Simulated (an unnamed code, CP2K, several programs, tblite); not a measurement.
Energy against volume for ZnS (started from an entry of an open crystallographic database), at fixed shape and fractional coordinates, computed by several methods (PBE and r2SCAN, where shown, with plane waves in the unnamed code); the cell shown is that of r2SCAN. The symmetry is F-43m (No. 216, cubic); a = 5.388 Å in the conventional setting, 19.55 Å³ an atom. Around Zn lie 4 S at 2.33 Å; around S lie 4 Zn at 2.33 Å. Calculated for a static, non-magnetic cell. Energies count from each curve's lowest point; fits are third-order Birch-Murnaghan.

```xyz
2
Lattice="0.0000 2.6941 2.6941 2.6941 0.0000 2.6941 2.6941 2.6941 0.0000" Properties=species:S:1:pos:R:3 pbc="T T T"
Zn    1.3470    1.3470    1.3470
S     0.0000    0.0000    0.0000
```

Question: PBE/SZV (CP2K), on the shape of the cell shown, gives
```
V (Å³/atom)  E (meV/atom)
     17.208        111.75
     18.381         25.87
     19.554          0.00
     20.727         18.07
     21.901         68.45
```
What equilibrium volume and bulk modulus follow?

Answer: V₀ = 19.60 Å³ an atom and B₀ = 98 GPa.

GFN1-xTB (tblite), on the shape of the cell shown, as a cluster of 64 atoms at the zone centre:

| V (Å³/atom) | E (meV/atom) |
| --- | --- |
| 17.208 | 319.05 |
| 18.381 | 170.60 |
| 19.554 | 77.02 |
| 20.727 | 23.67 |
| 21.901 | 0.00 |

This method gives a far smaller gap than DFT in a full basis, or none.
The lowest point is an end point, so the minimum isn't bracketed.

r2SCAN, on the shape of its own relaxed cell:
```csv
V (Å³/atom),E (meV/atom)
18.381,19.78
18.968,4.78
19.554,0.00
20.141,3.89
20.727,15.18
```
V₀ = 19.57 Å³ an atom and B₀ = 79 GPa.

light PBE (260 eV, its own mesh), on the shape of the cell shown:

| V (Å³/atom) | E (meV/atom) |
| --- | --- |
| 17.990 | 77.93 |
| 18.772 | 37.76 |
| 19.554 | 57.86 |
| 20.336 | 0.00 |
| 21.118 | 10.00 |
| 21.901 | 46.51 |

The points scatter about a smooth fit, as a low cutoff and a light mesh can make them, so no fit is quoted.

PBE, on the shape of its own relaxed cell:
```
V (Å³/atom)  E (meV/atom)
     18.948         17.94
     19.552          4.30
     20.157          0.00
     20.762          3.58
     21.366         13.88
```
V₀ = 20.17 Å³ an atom and B₀ = 69 GPa.

Wall-clock times, where recorded: PBE single point in the unnamed code (11 runs, 2 atoms), 0.33 to 0.62 s each on 2 threads; r2SCAN single point in the unnamed code (5 runs, 2 atoms), 1.5 s each on 2 threads. They ran on Arm Neoverse V1. Each time covers all that its run computed. The hosts were shared, and the unnamed code was a development build.
